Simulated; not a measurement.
**V3Pt: how well frozen cores do**

The same cell of V3Pt is computed with all-electron LAPW, frozen-core PAW and all-electron PAW on datasets made for the crystal, to set the results side by side.

Computed with an electronic-structure code (DFT LDA, scalar-relativistic, unless a step's input says otherwise).

### Step 1. The structure to begin with

The structure is cubic, space group Pm-3m (No. 221). Conventional cell: a = 3.835 Å, b = 3.835 Å, c = 3.835 Å, α = 90.00°, β = 90.00°, γ = 90.00°. V (site symmetry 4/mmm) has 8 V at 2.71 Å and 4 Pt at 2.71 Å as nearest neighbours. Pt (site symmetry m-3m) is surrounded by 12 V at 2.71 Å.

Structure file:

```
CELL_PARAMETERS angstrom
3.83483 0.00000 0.00000
0.00000 3.83483 0.00000
0.00000 0.00000 3.83483
ATOMIC_POSITIONS crystal
V 0.50000 0.50000 0.00000
V 0.50000 0.00000 0.50000
V 0.00000 0.50000 0.50000
Pt 0.00000 0.00000 0.00000
```

Structure from a Materials Project entry, not relaxed further.

Atoms are numbered in the order of the input: V1, V2, V3, Pt4.

### Step 2. All-electron LAPW

Contents of input.yaml:

```yaml
crystal:
  lattice:
    - [3.834831, 0.0, 0.0]
    - [0.0, 3.834831, 0.0]
    - [0.0, 0.0, 3.834831]
  atoms:
    - { symbol: V, position: [0.5, 0.5, 0.0] }
    - { symbol: V, position: [0.5, 0.0, 0.5] }
    - { symbol: V, position: [0.0, 0.5, 0.5] }
    - { symbol: Pt, position: [0.0, 0.0, 0.0] }
kpoints:
  mp_grid: { grid: [10, 10, 10] }
  band_path:
    path:
      - [0.0, 0.0, 0.0]
      - [0.0, 0.5, 0.0]
      - [0.5, 0.5, 0.0]
      - [0.0, 0.0, 0.0]
      - [0.5, 0.5, 0.5]
      - [0.0, 0.5, 0.0]
      - [0.5, 0.5, 0.5]
      - [0.5, 0.5, 0.0]
    npoints: 8
scf:
  occupations: { method: fermi_dirac, width: 0.05 }
hamiltonian:
  xc: lda
  pseudopotentials: { kind: all_electron, lapw: { basis_error: 0.0005 } }
output:
  forces: true
  stress: true
  eigenvalues: true
  fatbands: true
  populations: true
  dos: { projected: true, de: 0.2, e_range: [-14, 8] }
```

The log of the run, shortened:

```text
V: projections on atomic orbitals take those of the free atom 1s2 2s2 2p6 3s2 3p6 3d3 4s2, of charge +0.00 (hamiltonian.pseudopotentials.projection_atoms)
Pt: projections on atomic orbitals take those of the free atom 1s2 2s2 2p6 3s2 3p6 3d10 4s2 4p6 4d10 4f14 5s2 5p6 5d9 6s1, of charge +0.00 (hamiltonian.pseudopotentials.projection_atoms)
LAPW: plane waves up to 8.581 Å⁻¹, error target 5.0e-4 eV per atom; small_component_spin mean_spin; V in spheres of 1.305 Å, 13 of its electrons in bands, Dirac shells []; Pt in spheres of 1.407 Å, 42 of its electrons in bands, Dirac shells []
[...]
Pseudopotentials: kind: all_electron
Pseudopotential: V, LAPW, valence charge 13, Koelling and Harmon's equation, gaussian nucleus
Pseudopotential: Pt, LAPW, valence charge 42, Koelling and Harmon's equation, gaussian nucleus
Functional definition: SPW92
[...]
Crystal: 4 atoms, lattice volume = 56.395 Å³
Basis set: ecut = 280.5605113311179 eV, 619 PW (Γ), exchange–correlation at level 2
Bands: 49, of which v1, the nominal top of the filled ones, is band 41 counted from 1 (40 counted from 0)
Symmetry: 48 space group operations
Space group: Pm-3m (ITA 221), of the structure as read, at distance tolerance 3.8e-5 Å
k-points: 56 of 1000
[...]
SCF iter   1: F=—  HF=-578024.476621 eV  |F-HF|=—  |Δ(HF+E_count)|=         —  Δρ=8.23e-2  dr2=8.51e0  ethr=1.05e-2  ⟨swp⟩=2.0  Hψ=18667  notcnv=0
[...]
the basis was enlarged: its passes take 515.2 KiB over the memory plan, 1 of 1 planned eigensolver slots
[...]
SCF iter  11: F=-578020.998842 eV  HF=-578020.998842 eV  |F-HF|=7.50e-8  |Δ(HF+E_count)|=   1.16e-7  Δρ=7.60e-6  dr2=5.75e-8  ethr=8.02e-10  ⟨swp⟩=2.0  Hψ=8329  notcnv=0
[...]
NSCF: frozen V_eff on 57 k-points
SCF converged after 11 iterations
Free energy (F): -578020.998842 eV
[...]
E sigma→0 (E₀):  -578020.972153 eV
Entropy (-TS):   -0.053379 eV (-13.345 meV/atom)
Fermi energy:    19.867914 eV
[...]
--- Forces (eV/Å), atoms counted from 1 ---
  atom   1  V     -0.00000000    -0.00000000     0.00000000
  atom   2  V     -0.00000000     0.00000000     0.00000000
  atom   3  V     -0.00000000     0.00000000     0.00000000
  atom   4  Pt    -0.00000000    -0.00000000    -0.00000000
[...]
--- Stress (GPa, compression-positive) ---
      -14.015148       0.000000       0.000000
        0.000000     -14.015148       0.000000
        0.000000       0.000000     -14.015148
  P = ⅓ Tr σ = -14.0151 GPa (-140.151 kbar)
--- Band table (eV; the first three rows and the last of 56) ---
[...]
--- Löwdin populations: 4 sites ---
  site symbol       q [e]
     0      V     22.8401
     1      V     22.8401
     2      V     22.8401
     3     Pt     77.8728
  spilling = 0.004129 (of n_electrons = 147.000000)
```

Wall time 100 s (1 thread, shared host).

In short: pressure -14.02 GPa; no gap.

At the corners of the path (eV, zero at the Fermi level):

```csv
point,band 37,band 38,band 39,band 40,band 41,band 42,band 43
Γ,-0.72,-0.72,0.76,0.76,2.47,2.47,2.47
X,-1.43,-1.23,-1.23,0.40,0.55,0.55,1.10
M,-1.35,-1.30,-1.06,-0.85,-0.85,0.87,0.87
Γ,-0.72,-0.72,0.76,0.76,2.47,2.47,2.47
R,-0.96,-0.09,-0.09,-0.09,0.33,0.33,0.33
X,-1.43,-1.23,-1.23,0.40,0.55,0.55,1.10
R,-0.96,-0.09,-0.09,-0.09,0.33,0.33,0.33
M,-1.35,-1.30,-1.06,-0.85,-0.85,0.87,0.87
```

### Step 3. Frozen-core PAW

Edit input.yaml of step 2 so:

```diff
@@ -27,3 +27,3 @@
   xc: lda
-  pseudopotentials: { kind: all_electron, lapw: { basis_error: 0.0005 } }
+  pseudopotentials: { kind: paw }
 output:
@@ -32,4 +32,5 @@
   eigenvalues: true
-  fatbands: true
+  efg: { contact_densities: true }
   populations: true
+  bader: true
   dos: { projected: true, de: 0.2, e_range: [-14, 8] }
```

The log of the run:

```text
Pt: output.efg is read without spin–orbit coupling, which moves field gradients at and beside such atoms by some per cent and up to a factor of two; PAW files take it under magnetization.noncollinear and magnetization.spin_orbit
Engine: dft
Pseudopotentials: kind: paw
Pseudopotential: V, paw, valence charge 13, recommended cutoff 420 eV (normal)
Pseudopotential: Pt, paw, valence charge 18, recommended cutoff 420 eV (normal)
[... 1 set-up line as earlier in the session ...]
  exchange = slater_x
  correlation = pw_c
Crystal: 4 atoms, lattice volume = 56.395 Å³
Basis set: ecut = 420 eV, 1141 PW (Γ)
Bands: 35, of which v1, the nominal top of the filled ones, is band 29 counted from 1 (28 counted from 0)
[... 2 set-up lines as earlier in the session ...]
k-points: 56 of 1000
Non-local potential: V, projectors of the file, l = 0: 3, l = 1: 2, l = 2: 3, l = 3: 1
Non-local potential: Pt, projectors of the file, l = 0: 3, l = 1: 2, l = 2: 2, l = 3: 1
PAW form: soft (Blöchl's): semilocal exchange-correlation on the pseudo side does not see the compensation charge
PAW frozen core: V, regenerated for the run's functional, and the local potential with it (the file was generated under x = pbe(κ = 0.804, μ = 0.2195149727645171), c = pbe(β = 0.06672455060314922))
PAW frozen core: Pt, regenerated for the run's functional, and the local potential with it (the file was generated under x = pbe(κ = 0.804, μ = 0.2195149727645171), c = pbe(β = 0.06672455060314922))
PAW one-centre angular grid: V, 590 points (default); XC on 64 Gauss nodes
PAW one-centre angular grid: Pt, 590 points (default); XC on 64 Gauss nodes
Initial density: superposition of atomic densities (neutral atoms: chi_scale 0, normalization atom), corrected by the library's trained network
Initial wavefunctions: pseudopotential atomic-orbital guess
Functional: x = slater, c = lda
SCF iter   1: F=—  HF=-20827.187074 eV  |F-HF|=—  |Δ(HF+E_count)|=         —  Δρ=9.31e-3  dr2=2.73e-2  ethr=1.77e-3  ⟨swp⟩=3.9  Hψ=6119  notcnv=0
preconditioner: auto → Kerker (q_TF=auto, 2.733 Å⁻¹)  [metal: Δε(μ)=0.008 eV  Ē_g=4.048 eV  σ=0.050 eV  W_gap=0.04  n_scr=18 (ndim 8)  ℏωp=24.7 eV  f_vac=0.000  D(μ)=6.52/eV (n_scr^D=80)]
SCF iter   2: F=—  HF=-20827.180876 eV  |F-HF|=—  |Δ(HF+E_count)|=   6.20e-3  Δρ=4.39e-3  dr2=7.69e-3  ethr=4.79e-5  ⟨swp⟩=2.0  Hψ=2890  notcnv=0  defer=2
SCF iter   3: F=—  HF=-20827.178956 eV  |F-HF|=—  |Δ(HF+E_count)|=   1.92e-3  Δρ=9.14e-4  dr2=5.81e-4  ethr=1.35e-5  ⟨swp⟩=2.0  Hψ=2548  notcnv=0  defer=2
SCF iter   4: F=—  HF=-20827.178797 eV  |F-HF|=—  |Δ(HF+E_count)|=   1.59e-4  Δρ=1.62e-4  dr2=1.88e-5  ethr=1.02e-6  ⟨swp⟩=2.0  Hψ=2342  notcnv=0  defer=2
SCF iter   5: F=—  HF=-20827.178785 eV  |F-HF|=—  |Δ(HF+E_count)|=   1.21e-5  Δρ=3.46e-5  dr2=6.25e-7  ethr=3.29e-8  ⟨swp⟩=2.0  Hψ=2439  notcnv=0  defer=2
SCF iter   6: F=-20827.178785 eV  HF=-20827.178785 eV  |F-HF|=1.46e-8  |Δ(HF+E_count)|=   7.46e-8  Δρ=6.93e-6  dr2=2.58e-8  ethr=1.75e-10  ⟨swp⟩=5.0  Hψ=6758  notcnv=0
SCF 1 converged in 6 iterations: F = -20827.178785 eV  dr2 = 2.58e-8
NSCF: frozen V_eff on 57 k-points
SCF converged after 6 iterations
Free energy (F): -20827.178785 eV
Harris-Foulkes:  -20827.178785 eV  (|F-HF|=1.46e-8)
Internal energy: -20827.125393 eV  (E = F + TS)
E sigma→0 (E₀):  -20827.152089 eV
Entropy (-TS):   -0.053392 eV (-13.348 meV/atom)
Fermi energy:    18.018756 eV
--- Per-component energies (eV) ---
  E_band       = -615.941633
  E_kinetic    = 1643.735682
  E_local      = -4290.677326  (includes V_loc(G=0)·N_el)
  E_nonlocal   = 80.428707
  E_hartree    = 1818.333526
  E_xc         = -648.899394
  E_vxc        = -797.999368  (∫ρ·V_xc dr)
  E_paw        = -12360.333984  (= ΣΔE_a)
  E_vpaw       = -888.096399  (= ΣTr[D̂ρ^β])
  E_aug_tail   = 0.000865  (compensation charges beyond the density's cutoff)
  E_ewald      = -7071.215788
  E_core_change = 1.502319  (= ΣΔE_core)
  E_smearing   = -0.053392  (= −TS)
  E_closure    = 0.000000  (closes the sum)
  Σ components = -20827.178785   (vs F -20827.178785, Δ=0.00e0)
--- Forces (eV/Å), atoms counted from 1 ---
  atom   1  V      0.00000000     0.00000000     0.00000000
  atom   2  V      0.00000000    -0.00000000    -0.00000000
  atom   3  V      0.00000000    -0.00000000    -0.00000000
  atom   4  Pt     0.00000000     0.00000000     0.00000000
  max |Σ_I F_I| component: 1.34e-28 eV/Å
--- Stress (GPa, compression-positive) ---
      -14.044555      -0.000000      -0.000000
       -0.000000     -14.044555       0.000000
        0.000000       0.000000     -14.044555
  P = ⅓ Tr σ = -14.0446 GPa (-140.446 kbar)
--- PAW observables at the nuclei: V_zz in 10²¹ V/m², potentials from the cell's mean, atoms counted from 1 ---
  atom   1  V  V_zz =    +0.105961   η = 0.0000   by run symmetry: allowed
            electrostatic potential = -2700.296476 V   contact ρ = 65597.984533 e/Å³
  atom   2  V  V_zz =    +0.105961   η = 0.0000   by run symmetry: allowed
            electrostatic potential = -2700.296476 V   contact ρ = 65597.984533 e/Å³
  atom   3  V  V_zz =    +0.105961   η = 0.0000   by run symmetry: allowed
            electrostatic potential = -2700.296476 V   contact ρ = 65597.984533 e/Å³
  atom   4  Pt V_zz =    +0.000000   η = 0.0000   by run symmetry: forbidden
            electrostatic potential = -16120.160316 V   contact ρ = 12038846.005454 e/Å³
--- Band table (eV; the first three rows and the last of 56) ---
  k-point 0: bands = ["-81.0338", "-45.4628", "-45.3036", "-45.3036", "-35.1206", "-35.1206", "-35.1206", "-19.8051", "-19.8051", "-19.8051", "-19.5168", "-19.5168", "-19.5168", "-19.2608", "-19.2608", "-19.2608", "9.9510", "12.4652", "12.4652", "13.3379", "13.3379", "13.3379", "14.3376", "17.2966", "17.2966", "17.2966", "18.7756", "18.7756", "20.4823", "20.4823", "20.4823", "20.5203", "20.5203", "20.8490", "20.9516"]
  k-point 1: bands = ["-81.0338", "-45.4594", "-45.3071", "-45.3035", "-35.1206", "-35.1205", "-35.1205", "-19.7980", "-19.7980", "-19.7946", "-19.5193", "-19.5193", "-19.5180", "-19.2749", "-19.2662", "-19.2662", "10.0766", "12.5260", "12.5464", "13.3721", "13.3942", "13.3942", "14.4048", "17.2343", "17.3299", "17.3299", "18.6394", "18.8002", "19.7379", "19.7379", "20.3388", "20.4778", "20.4789", "20.5853", "20.7690"]
  k-point 2: bands = ["-81.0338", "-45.4497", "-45.3170", "-45.3034", "-35.1208", "-35.1203", "-35.1203", "-19.7780", "-19.7780", "-19.7640", "-19.5271", "-19.5271", "-19.5212", "-19.3148", "-19.2807", "-19.2807", "10.4383", "12.6919", "12.7741", "13.4666", "13.5549", "13.5549", "14.5912", "17.0668", "17.3960", "17.3960", "18.1603", "18.8716", "18.8722", "18.8722", "19.5604", "20.1623", "20.3172", "20.4704", "20.4813"]
  k-point 55: bands = ["-81.0336", "-45.3554", "-45.3554", "-45.3554", "-35.1251", "-35.1251", "-35.1251", "-19.9324", "-19.7982", "-19.7982", "-19.7982", "-19.3389", "-19.3389", "-19.3389", "-19.2370", "-19.2370", "12.7815", "12.7815", "12.7815", "13.0640", "14.7991", "14.7991", "17.0633", "17.0633", "17.0633", "17.9275", "17.9275", "17.9275", "18.3455", "18.3455", "18.3455", "18.8410", "20.3289", "20.3289", "20.3289"]
--- Löwdin populations: 4 sites ---
  site symbol       q [e]
     0      V     12.8243
     1      V     12.8243
     2      V     12.8243
     3     Pt     17.8757
  spilling = 0.011427 (of n_electrons = 57.000000)
--- Bader charges: 4 sites ---
  site symbol  charge [e]  shift [e]
     0      V      0.6083     0.0013
     1      V      0.6083     0.0013
     2      V      0.6083     0.0013
     3     Pt     -1.8248     0.0040
  estimated error of the sums over rays = 4.1e-4 e
```

It took 28 s on 1 thread, shared host.

In short: pressure -14.04 GPa; no gap; Vzz V1 0.11 (η = 0.00), Pt4 0 (by symmetry or below 0.004) (10²¹ V/m²).

| atom | Bader charge (e) | basin volume (Å³) |
| --- | --- | --- |
| V1 | +0.61 | 11.64 |
| Pt4 | -1.82 | 21.47 |

### Step 4. All-electron PAW on datasets made for the crystal

Edit input.yaml of step 3 so:

```diff
@@ -27,3 +27,3 @@
   xc: lda
-  pseudopotentials: { kind: paw }
+  pseudopotentials: { kind: all_electron, datasets: crystal }
 output:
@@ -33,4 +33 @@
   efg: { contact_densities: true }
-  populations: true
-  bader: true
-  dos: { projected: true, de: 0.2, e_range: [-14, 8] }
```

The log of the run, shortened:

```text
[...]
band count auto-derived: 25 (N_el = 25.0; filled up to band 13; 17 by the electrons, moments and atoms)
Pt: output.efg is read without spin–orbit coupling, which moves field gradients at and beside such atoms by some per cent and up to a factor of two; PAW files take it under magnetization.noncollinear and magnetization.spin_orbit
[...]
[... 1 set-up line as earlier in the session ...]
Pseudopotential: V, paw, valence charge 13, recommended cutoff 300 eV (normal), Koelling and Harmon's equation, gaussian nucleus
Pseudopotential: Pt, paw, valence charge 18, recommended cutoff 300 eV (normal), Koelling and Harmon's equation, gaussian nucleus
[... 1 set-up line as earlier in the session ...]
[...]
Crystal: 4 atoms, lattice volume = 56.395 Å³
Basis set: ecut = 300 eV, 691 PW (Γ)
Bands: 25, of which v1, the nominal top of the filled ones, is band 13 counted from 1 (12 counted from 0)
[... 1 set-up line as earlier in the session ...]
[...]
        0.000000     -14.012340      -0.000000
        0.000000       0.000000     -14.012340
  P = ⅓ Tr σ = -14.0123 GPa (-140.123 kbar)
  It holds what live shells' own plane waves past their cutoff add
--- PAW observables at the nuclei: V_zz in 10²¹ V/m², potentials from the cell's mean, atoms counted from 1 ---
  atom   1  V  V_zz =    -0.005334   η = 0.0000   by run symmetry: allowed
            electrostatic potential = -2697.194541 V   contact ρ = 65646.903874 e/Å³
  atom   2  V  V_zz =    -0.005334   η = 0.0000   by run symmetry: allowed
            electrostatic potential = -2697.194541 V   contact ρ = 65646.903874 e/Å³
  atom   3  V  V_zz =    -0.005334   η = 0.0000   by run symmetry: allowed
            electrostatic potential = -2697.194541 V   contact ρ = 65646.903874 e/Å³
  atom   4  Pt V_zz =    +0.000000   η = 0.0000   by run symmetry: forbidden
            electrostatic potential = -16113.791991 V   contact ρ = 12031484.285911 e/Å³
--- Band table (eV; the first three rows and the last of 56) ---
[... band rows left out ...]
[...]
```

It took 41 s on 1 thread, shared host.

This run gives: pressure -14.01 GPa; no gap.

```csv
atom,contact density (e/Å³)
V1,65646.9
Pt4,1.203148e+07
```

### Step 5. The methods compared

| method | pressure (GPa) | Vzz V1 (10²¹ V/m²) | SCF cycles, all passes |
| --- | --- | --- | --- |
| LAPW | -14.02 | – | 11 |
| PAW | -14.04 | 0.11 | 6 |
| crystal datasets | -14.01 | -0.01 | 11 |

### Step 6. What came out

| quantity | value |
| --- | --- |
| pressure | LAPW -14.02, PAW -14.04, crystal datasets -14.01 GPa |
| gap (LAPW) | none |
| Bader charges (PAW) | V1 +0.61, Pt4 -1.82 e |

At this geometry the cell is under tension of 14.0 GPa, so it would shrink if let go. The count of 81 electrons in bands leaves a band partly filled, so there is no gap. V 3d carries the largest share, 89 %, of the projected states within 0.3 eV of the Fermi level. The projection holds only the free atom's occupied shells (V 4s, V 3d, Pt 6s, Pt 5d in this range). In pressure, PAW differs from LAPW by -0.03 GPa. LAPW took about 4 times as long as PAW (100 s against 28 s, on a shared host and with the outputs that each input asks for). Spin-orbit coupling is left out, though the cell holds Pt; in elements this heavy it can shift bands and gaps by tenths of an eV.
